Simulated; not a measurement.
# AlB2H8NSi: a spread of methods and bases

How do the results and run time of AlB2H8NSi respond when the settings are drawn wide?

Program: an electronic-structure code, Gaussian basis. Level of theory: the settings change from run to run. These are calculated values, not measurements.

## (1) The relaxed structure

The geometry comes from an earlier relaxation with PBE0-D4 in a triple-zeta def2 set; it is a stationary point, not always the lowest conformer.

13 atoms, charge 0, spin multiplicity 1.

Atoms are counted from 1 here; the program's logs count them from 0.

Bond lengths: B1–B2 1.634 Å, B1–Al4 2.253 Å, B1–H6 1.196 Å, B1–H7 1.228 Å, B2–Si3 1.869 Å, B2–Al4 2.223 Å, B2–H8 1.189 Å, Si3–H9 1.482 Å, Si3–H10 1.488 Å, Al4–N5 1.765 Å, Al4–H11 1.579 Å, N5–H12 1.007 Å, N5–H13 1.007 Å. Angles: B2–B1–Al4 67.6°, B2–B1–H6 121.7°, B2–B1–H7 124.9°, Al4–B1–H6 132.9°, Al4–B1–H7 70.6°, H6–B1–H7 112.9°, B1–B2–Si3 85.6°, B1–B2–Al4 69.6°, B1–B2–H8 129.2°, Si3–B2–Al4 94.9°, Si3–B2–H8 126.9°, Al4–B2–H8 131.6°, B2–Si3–H9 126.2°, B2–Si3–H10 124.0°, H9–Si3–H10 109.1°, B1–Al4–B2 42.8°, B1–Al4–N5 112.8°, B1–Al4–H11 120.2° and more.

As a file:

```xyz
13

B    -0.53773   -1.03478   -0.55277
B     0.95983   -0.39992   -0.70527
Si    1.41319   -1.49399    0.74021
Al   -0.34117    0.95660    0.48163
N    -1.01831    2.28627   -0.46092
H    -1.16500   -1.40108   -1.50247
H    -1.19216   -1.04840    0.48655
H     1.60062   -0.21668   -1.68937
H     0.68940   -1.58475    2.03002
H     2.43730   -2.57232    0.67941
H    -0.36479    1.03876    2.05789
H    -1.03915    2.30737   -1.46785
H    -1.42144    3.12831   -0.08227
```

## (2) revPBE0/ANO-RCC-VTZP

Set apart from the defaults: a grid of angular degree 11, high accuracy.

in.yaml reads:

```yaml
crystal:
  periodic: [false, false, false]
  atoms:
    - {symbol: B, position_ang: [-0.537733, -1.034782, -0.552770]}
    - {symbol: B, position_ang: [0.959835, -0.399918, -0.705267]}
    - {symbol: Si, position_ang: [1.413194, -1.493986, 0.740215]}
    - {symbol: Al, position_ang: [-0.341174, 0.956598, 0.481629]}
    - {symbol: N, position_ang: [-1.018306, 2.286274, -0.460916]}
    - {symbol: H, position_ang: [-1.165004, -1.401081, -1.502468]}
    - {symbol: H, position_ang: [-1.192158, -1.048399, 0.486552]}
    - {symbol: H, position_ang: [1.600624, -0.216681, -1.689367]}
    - {symbol: H, position_ang: [0.689404, -1.584750, 2.030020]}
    - {symbol: H, position_ang: [2.437301, -2.572318, 0.679405]}
    - {symbol: H, position_ang: [-0.364792, 1.038759, 2.057892]}
    - {symbol: H, position_ang: [-1.039148, 2.307373, -1.467853]}
    - {symbol: H, position_ang: [-1.421443, 3.128312, -0.082274]}
basis:
  gaussian: {orbitals: ANO-RCC-VTZP, final_grid: {core_spheres: 5, valence_spheres: 4, degree: 11}}
hamiltonian: {xc: {name: revPBE0}}
accuracy: high
output: {forces: true}
```

Launch:

```bash
$ dft run in.yaml --threads 4 --pin off --events-out ev --progress --plain --max-ram 10444MiB
```

The log of the run, cut to the lines that bear on the results:

```text
Functional definition: revPBE0
  name "revPBE0"
  cite "Zhang & Yang, Phys. Rev. Lett. 80, 890 (1998) doi:10.1103/PhysRevLett.80.890"
  cite "Adamo & Barone, J. Chem. Phys. 110, 6158 (1999) doi:10.1063/1.478522"
  cite "Perdew, Burke & Ernzerhof, Phys. Rev. Lett. 77, 3865 (1996) doi:10.1103/PhysRevLett.77.3865"
[...]
5169 factors; integrals over basis functions are off by at most 3.1e-9 eV
[...]
mean field -17474.66751413 eV, -642.1821863893 hartree, gradient 4.7e-8 eV, S^2 0.000000; 0 other end points of the search recorded, 0 dependent functions left out
[...]
reference -17474.66752065 eV, -642.1821866288 hartree; 26, 26 occupied and 244, 244 virtual orbitals, 5169 factors
Total energy: -17474.66752065 eV, -642.1821866288 hartree
Relativity: scalar
Atom 0 at    -0.537733    -1.034782    -0.552770 Å, force    -0.141100    -0.164198    -0.015526 eV/Å
Atom 1 at     0.959835    -0.399918    -0.705267 Å, force     0.037867     0.075358    -0.141915 eV/Å
Atom 2 at     1.413194    -1.493986     0.740215 Å, force     0.095299    -0.078582     0.100003 eV/Å
Atom 3 at    -0.341174     0.956598     0.481629 Å, force     0.051508    -0.108310     0.187860 eV/Å
Atom 4 at    -1.018306     2.286274    -0.460916 Å, force    -0.083613     0.166297    -0.230076 eV/Å
Atom 5 at    -1.165004    -1.401081    -1.502468 Å, force     0.000578    -0.010158    -0.002190 eV/Å
Atom 6 at    -1.192158    -1.048399     0.486552 Å, force     0.029694     0.031062    -0.052997 eV/Å
Atom 7 at     1.600624    -0.216681    -1.689367 Å, force     0.018907     0.004917     0.011191 eV/Å
Atom 8 at     0.689404    -1.584750     2.030020 Å, force    -0.007068     0.004436     0.011415 eV/Å
Atom 9 at     2.437301    -2.572318     0.679405 Å, force     0.027912    -0.038723     0.007169 eV/Å
Atom 10 at    -0.364792     1.038759     2.057892 Å, force    -0.017113     0.047877     0.038117 eV/Å
Atom 11 at    -1.039148     2.307373    -1.467853 Å, force    -0.036253     0.078871     0.084655 eV/Å
Atom 12 at    -1.421443     3.128312    -0.082274 Å, force     0.023384    -0.008847     0.002294 eV/Å
Dipole moment:     0.057456     0.051569     0.111134 e Å
```

It took 4.8 min on 4 threads of Arm Neoverse V2, shared host; peak memory 3 GiB.

Largest force 0.296 eV/Å, dipole 0.65 D.

## (3) HSE06/STO-3G

This run has coordinates scaled by 0.92, D3(BJ) with three-body dispersion, relativity set to none.

in.yaml reads:

```yaml
crystal:
  periodic: [false, false, false]
  atoms:
    - {symbol: B, position_ang: [-0.494714, -0.952000, -0.508548]}
    - {symbol: B, position_ang: [0.883049, -0.367925, -0.648845]}
    - {symbol: Si, position_ang: [1.300138, -1.374467, 0.680998]}
    - {symbol: Al, position_ang: [-0.313880, 0.880070, 0.443098]}
    - {symbol: N, position_ang: [-0.936841, 2.103372, -0.424042]}
    - {symbol: H, position_ang: [-1.071804, -1.288994, -1.382270]}
    - {symbol: H, position_ang: [-1.096786, -0.964527, 0.447627]}
    - {symbol: H, position_ang: [1.472574, -0.199347, -1.554217]}
    - {symbol: H, position_ang: [0.634252, -1.457970, 1.867619]}
    - {symbol: H, position_ang: [2.242317, -2.366533, 0.625053]}
    - {symbol: H, position_ang: [-0.335609, 0.955658, 1.893260]}
    - {symbol: H, position_ang: [-0.956016, 2.122783, -1.350425]}
    - {symbol: H, position_ang: [-1.307728, 2.878047, -0.075692]}
basis:
  gaussian: {orbitals: STO-3G}
hamiltonian: {xc: {name: HSE06}, dispersion: d3bjatm, pseudopotentials: {relativity: none}}
output: {forces: true}
```

Same command.

The log of the run, cut to the lines that bear on the results:

```text
Functional definition: HSE06
  name "HSE06"
  cite "Heyd, Scuseria & Ernzerhof, J. Chem. Phys. 118, 8207 (2003) doi:10.1063/1.1564060"
  cite "Krukau, Vydrov, Izmaylov & Scuseria, J. Chem. Phys. 125, 224106 (2006) doi:10.1063/1.2404663"
  cite "Heyd & Scuseria, J. Chem. Phys. 120, 7274 (2004) doi:10.1063/1.1668634"
  cite "Ernzerhof & Perdew, J. Chem. Phys. 109, 3313 (1998) doi:10.1063/1.476928"
  cite "Perdew, Burke & Ernzerhof, Phys. Rev. Lett. 77, 3865 (1996) doi:10.1103/PhysRevLett.77.3865"
  parent pbe
[...]
  # The whole range is PBE's own exchange, as in plane waves. The composition of these papers is wPBEh.
[...]
503 factors; integrals over basis functions are off by at most 9.1e-5 eV
92 factors; integrals over basis functions are off by at most 1.9e-7 eV
[...]
Atom 3 at    -0.313880     0.880070     0.443098 Å, force     1.131307    -1.309971     1.853730 eV/Å
Atom 4 at    -0.936841     2.103372    -0.424042 Å, force     1.426114    -2.922904     2.243328 eV/Å
Atom 5 at    -1.071804    -1.288994    -1.382270 Å, force    -1.261062    -0.730050    -1.908545 eV/Å
Atom 6 at    -1.096786    -0.964527     0.447627 Å, force    -1.280832    -0.495623     1.495110 eV/Å
Atom 7 at     1.472574    -0.199347    -1.554217 Å, force     1.185657     0.415100    -2.011023 eV/Å
Atom 8 at     0.634252    -1.457970     1.867619 Å, force    -1.113206    -0.215739     2.176860 eV/Å
Atom 9 at     2.242317    -2.366533     0.625053 Å, force     1.609925    -1.776706    -0.097082 eV/Å
Atom 10 at    -0.335609     0.955658     1.893260 Å, force     0.033447     0.081822     0.954052 eV/Å
Atom 11 at    -0.956016     2.122783    -1.350425 Å, force    -0.189104     0.164487    -7.218233 eV/Å
Atom 12 at    -1.307728     2.878047    -0.075692 Å, force    -2.879614     6.071802     2.699894 eV/Å
Dipole moment:     0.085609     0.230400     0.327473 e Å
```

It took 0.85 s on 4 threads of Arm Neoverse V2, shared host.

Largest force 7.242 eV/Å, dipole 1.97 D.

## (4) B97M-V/cc-pVTZ-DK

Set apart from the defaults: multiplicity 3.

in.yaml reads:

```yaml
crystal:
  periodic: [false, false, false]
  atoms:
    - {symbol: B, position_ang: [-0.537733, -1.034782, -0.552770]}
    - {symbol: B, position_ang: [0.959835, -0.399918, -0.705267]}
    - {symbol: Si, position_ang: [1.413194, -1.493986, 0.740215]}
    - {symbol: Al, position_ang: [-0.341174, 0.956598, 0.481629]}
    - {symbol: N, position_ang: [-1.018306, 2.286274, -0.460916]}
    - {symbol: H, position_ang: [-1.165004, -1.401081, -1.502468]}
    - {symbol: H, position_ang: [-1.192158, -1.048399, 0.486552]}
    - {symbol: H, position_ang: [1.600624, -0.216681, -1.689367]}
    - {symbol: H, position_ang: [0.689404, -1.584750, 2.030020]}
    - {symbol: H, position_ang: [2.437301, -2.572318, 0.679405]}
    - {symbol: H, position_ang: [-0.364792, 1.038759, 2.057892]}
    - {symbol: H, position_ang: [-1.039148, 2.307373, -1.467853]}
    - {symbol: H, position_ang: [-1.421443, 3.128312, -0.082274]}
basis:
  gaussian: {orbitals: cc-pVTZ-DK}
magnetization: {spin_polarized: true, initial_magnetization: 2}
hamiltonian: {xc: {name: B97M-V}}
```

Same command.

The log of the run, cut to the lines that bear on the results:

```text
Functional definition: B97M-V
  name "B97M-V"
  cite "Mardirossian & Head-Gordon, J. Chem. Phys. 142, 074111 (2015) doi:10.1063/1.4907719"
  cite "Becke, J. Chem. Phys. 107, 8554 (1997) doi:10.1063/1.475007"
  cite "Vydrov & Van Voorhis, J. Chem. Phys. 133, 244103 (2010) doi:10.1063/1.3521275"
  # Of w^i u^j: cxij and so on, Table III.
[...]
  gx(w, u) = cx00 + cx01*u + cx02*u^2 + (cx10 + cx11*u)*w
  gss(w, u) = css00 + css02*u^2 + css10*w + (css32*w^3 + css42*w^4)*u^2
  gos(w, u) = cos00 + cos01*u + cos03*u^3 + cos10*w + cos32*w^3*u^2
[...]
      + integral(e_c_pw_mod_opposite_spin*gos(b97_w_opposite, b97_u_opposite)) + vv10(b, c)
1623 factors; their error is unknown
[...]
mean field -17472.32882878 eV, -642.0962412878 hartree, gradient 6.0e-5 eV, S^2 2.009824; 6 other end points of the search recorded, 0 dependent functions left out
reference -17472.32890788 eV, -642.0962441947 hartree; 27, 25 occupied and 243, 245 virtual orbitals, 1623 factors
Total energy: -17472.32890788 eV, -642.0962441947 hartree
Relativity: scalar
```

Run time: 35 s. Hardware: 4 threads of Arm Neoverse V2, shared host; peak memory 0.84 GiB.

⟨S²⟩ 2.010.

## (5) PBE-QIDH/def2-SVPD

Options: charge +1, multiplicity 2.

Edit in.yaml of step 4 so:

```diff
@@ -17,4 +17,6 @@
 basis:
-  gaussian: {orbitals: cc-pVTZ-DK}
-magnetization: {spin_polarized: true, initial_magnetization: 2}
-hamiltonian: {xc: {name: B97M-V}}
+  gaussian: {orbitals: def2-SVPD}
+total_charge: 1
+magnetization: {spin_polarized: true, initial_magnetization: 1}
+hamiltonian: {xc: {name: PBE-QIDH}}
+output: {forces: true}
```

Same command.

The log of the run, cut to the lines that bear on the results:

```text
Functional definition: PBE-QIDH
  name "PBE-QIDH"
  cite "Brémond, Sancho-García, Pérez-Jiménez & Adamo, J. Chem. Phys. 141, 031101 (2014) doi:10.1063/1.4890314"
  cite "Perdew, Burke & Ernzerhof, Phys. Rev. Lett. 77, 3865 (1996) doi:10.1103/PhysRevLett.77.3865"
[...]
1666 factors; integrals over basis functions are off by at most 1.2e-3 eV
[...]
mean field -17409.50659198 eV, -639.7875666678 hartree, gradient 6.7e-6 eV, S^2 0.762275; 3 other end points of the search recorded, 0 dependent functions left out
13 core orbitals not correlated: weight in the atoms' cores, before any rotation towards them, 1.000 or more for the frozen orbitals, at most 0.000 for the correlated occupied ones
reference -17409.50661183 eV, -639.7875673975 hartree; 13, 12 occupied and 146, 147 virtual orbitals, 1666 factors
second order -16.49105472 eV of doubles, -0.00000000 eV of singles
[...]
Atom 3 at    -0.341174     0.956598     0.481629 Å, force    -1.354133     1.387516     0.153411 eV/Å
Atom 4 at    -1.018306     2.286274    -0.460916 Å, force     0.317943    -0.629409    -0.058210 eV/Å
Atom 5 at    -1.165004    -1.401081    -1.502468 Å, force     0.573557    -0.407736    -0.363334 eV/Å
Atom 6 at    -1.192158    -1.048399     0.486552 Å, force     0.110435    -0.019617    -0.101157 eV/Å
Atom 7 at     1.600624    -0.216681    -1.689367 Å, force     0.319043     0.326291     0.221488 eV/Å
Atom 8 at     0.689404    -1.584750     2.030020 Å, force     0.097318     0.321441    -0.112397 eV/Å
Atom 9 at     2.437301    -2.572318     0.679405 Å, force     0.031661     0.350843    -0.057591 eV/Å
Atom 10 at    -0.364792     1.038759     2.057892 Å, force     0.411079    -0.371285    -0.113317 eV/Å
Atom 11 at    -1.039148     2.307373    -1.467853 Å, force    -0.074551     0.091600    -0.174392 eV/Å
Atom 12 at    -1.421443     3.128312    -0.082274 Å, force    -0.016540     0.158040     0.101594 eV/Å
Dipole moment:     0.372420    -0.483144     0.117716 e Å
```

It took 29 s on 4 threads of Arm Neoverse V2, shared host; peak memory 0.99 GiB.

Largest force 3.137 eV/Å, ⟨S²⟩ 0.762.

(Part 1 of 2 ends here.)
